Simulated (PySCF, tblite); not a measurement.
# diisopropyl ether (C6H14O): geometry, infrared bands, NMR shifts, spin-spin couplings, electronic excitations and core binding energies

What infrared bands, NMR shifts, spin-spin couplings, electronic excitations and core binding energies should diisopropyl ether (C6H14O) (`CC(C)OC(C)C`) show?

Programs: tblite 0.8.0 and PySCF 2.14.0, with density-fitted response routines of our own. Each step states its level of theory. These are calculated values for one molecule in the gas phase, unless marked as measured. Atoms are numbered from 0 throughout.

### 1 Starting geometry

21 atoms, charge 0, multiplicity 1; geometry from: GFN2-xTB.

Bonds of the start (Å): C0–C1 1.53, C1–C2 1.53, C1–O3 1.42, O3–C4 1.42, C4–C5 1.53, C4–C6 1.53, C0–H7 1.09, C0–H8 1.09, C0–H9 1.09, C1–H10 1.10, C2–H11 1.09, C2–H12 1.09, C2–H13 1.09, C4–H14 1.10, C5–H15 1.09, C5–H16 1.09, C5–H17 1.09, C6–H18 1.09, C6–H19 1.09, C6–H20 1.09.

### 2 Vibrational analysis with GFN2-xTB

The job: settings as JSON, then the geometry in Å.

```
{"job": {"kind": "ir", "xc": "GFN2-xTB", "basis": "xTB"}, "charge": 0, "multiplicity": 1}
C      1.789056     0.933205     0.939369
C      1.106511    -0.323243     0.389961
C      2.115932    -1.226745    -0.312547
O      0.113037     0.011199    -0.564515
C     -1.173917     0.321122    -0.057392
C     -1.842045     1.247959    -1.068968
C     -2.006239    -0.947721     0.151856
H      1.070215     1.573067     1.446380
H      2.567444     0.658230     1.646049
H      2.233014     1.494024     0.120838
H      0.650127    -0.876271     1.226110
H      1.615314    -2.109665    -0.700115
H      2.895859    -1.531965     0.379378
H      2.564581    -0.692763    -1.145415
H     -1.078773     0.848325     0.904958
H     -2.830298     1.536321    -0.722028
H     -1.931941     0.739292    -2.024580
H     -1.237518     2.139617    -1.209935
H     -1.533982    -1.604923     0.878762
H     -2.096635    -1.483314    -0.789703
H     -2.998661    -0.688809     0.511064
```

**Question.** This job is followed by: PBE0-D3(BJ)/def2-SVP geometry optimisation, gas phase; GIAO PBE0/pcSseg-1 NMR shielding, non-relativistic, gas phase; B3LYP/pcJ-1 indirect spin-spin coupling, non-relativistic, gas phase; TDDFT CAM-B3LYP/def2-SVPD, vertical, gas phase, core orbitals frozen in the response; GIAO KT3/pcSseg-1 NMR shielding, non-relativistic, gas phase; delta-SCF UKS SCAN, pcX-2 on the ionised atom, pcseg-1 elsewhere, spin-free X2C. What will the session give for the following? strongest single infrared mode (GFN2-xTB); zero-point energy (GFN2-xTB); point group; rotational constants (main isotopes); 13C shifts against TMS (PBE0/pcSseg-1, means over atoms taken as alike); 1H shifts against TMS (PBE0/pcSseg-1, means over atoms taken as alike); 17O shifts against H2O (PBE0/pcSseg-1); largest coupling of the table (B3LYP/pcJ-1); lowest singlet (CAM-B3LYP/def2-SVPD); brightest single state of those computed; lowest triplet; vertical ionisation energy (ΔSCF); C1s binding energies, SCAN/pcX-2; O1s binding energies, SCAN/pcX-2; range of the shift of O3.

The runs gave:

| quantity | value |
| --- | --- |
| strongest single infrared mode (GFN2-xTB) | 2849 cm⁻¹, 98 km/mol |
| zero-point energy (GFN2-xTB) | 118.6 kcal/mol |
| point group | C2 |
| rotational constants (main isotopes) | 4.10, 1.57, 1.39 GHz |
| 13C shifts against TMS (PBE0/pcSseg-1, means over atoms taken as alike) | 68.1, 23.3 ppm |
| 1H shifts against TMS (PBE0/pcSseg-1, means over atoms taken as alike) | 3.21, 1.05 ppm |
| 17O shifts against H2O (PBE0/pcSseg-1) | 92.8 ppm |
| measured, and computed on the same scale | C1 δ 68.5, 68.1; C0 δ 23.0, 23.3 ppm |
| largest coupling of the table (B3LYP/pcJ-1) | 1J(C,H) C1–H10, 139.4 Hz |
| lowest singlet (CAM-B3LYP/def2-SVPD) | 7.17 eV (173 nm), f = 0.007 |
| brightest single state of those computed | state 6, 8.95 eV, f = 0.052 |
| lowest triplet | 7.06 eV |
| vertical ionisation energy (ΔSCF) | 9.33 eV |
| C1s binding energies, SCAN/pcX-2 | C1 291.82, C0 290.40 eV |
| O1s binding energies, SCAN/pcX-2 | O3 537.64 eV |
| range of the shift of O3 | 92.8 to 102.6 ppm |

No mode is imaginary among the 57: a minimum at this level. The strongest single mode, at 2849 cm⁻¹, moves mainly H14 and H10. GFN2-xTB is a fitted tight-binding method: band positions and strengths are rough. Its intensities can rank the bands wrongly. Over 3 steps the energy fell by 0.058 eV; of the close pairs, C5–H16 changed most, 1.086 to 1.101 Å. No frequency check was run at this level, so the end point may be a saddle. H10, H14 (mean) (hydrogen on an sp3 CH bonded to O) lies farthest downfield among hydrogen, at 3.21 ppm; its carbon carries O, which withdraws density. At PBE0/pcSseg-1: The largest span, 71 ppm, is at C1, C4, where the paramagnetic term is -127 ppm. Against the measured 13C shifts the unscaled results are off by 0.4 ppm on average (signed mean -0.0, 2 signals). Vibration, temperature and solvent are missing from the calculation, and it holds one conformer, so part of the miss against the measured shifts is not the functional's. In the run at B3LYP/pcJ-1, the largest coupling of the table is C1–H10 (mean over like pairs), 139.4 Hz, of which the Fermi-contact term gives 138.2 Hz. Couplings across rotatable bonds belong to this one conformer; where others are populated, the observed values are averages. At CAM-B3LYP/def2-SVPD, the highest states lie near or above the ionisation energy, where they hang on the basis. The dipole moment, 1.27 D, compares with 1.13 D measured (one conformer here).

**Sources of the measured values.**

From Pretsch, Buehlmann, Badertscher, Structure Determination of Organic Compounds, 4th ed. (2009), for a solution: 13C shift of C1, C4 against TMS 68.5 ppm; 13C shift of C0, C2, C5, C6 against TMS 23 ppm.

Muller, Mokrushina, Arlt, J. Chem. Eng. Data 57 (2012) 1231, supporting information reports: dipole moment (phase not stated) 1.13 D.

Timing: 6 of the runs behind this (PySCF; inputs of 21 atoms) took 29 s to 2.2 min of wall time each (median 45 s), on one thread (processor not recorded). For example: PBE0/pcSseg-1 NMR shielding, 29 s; KT3/pcSseg-1 NMR shielding, 40 s; PBE0-D3(BJ)/def2-SVP geometry optimisation, 50 s; B3LYP/pcJ-1 indirect spin-spin coupling, 2 min; TDDFT CAM-B3LYP/def2-SVPD, 2.2 min. This isn't a like-for-like benchmark.
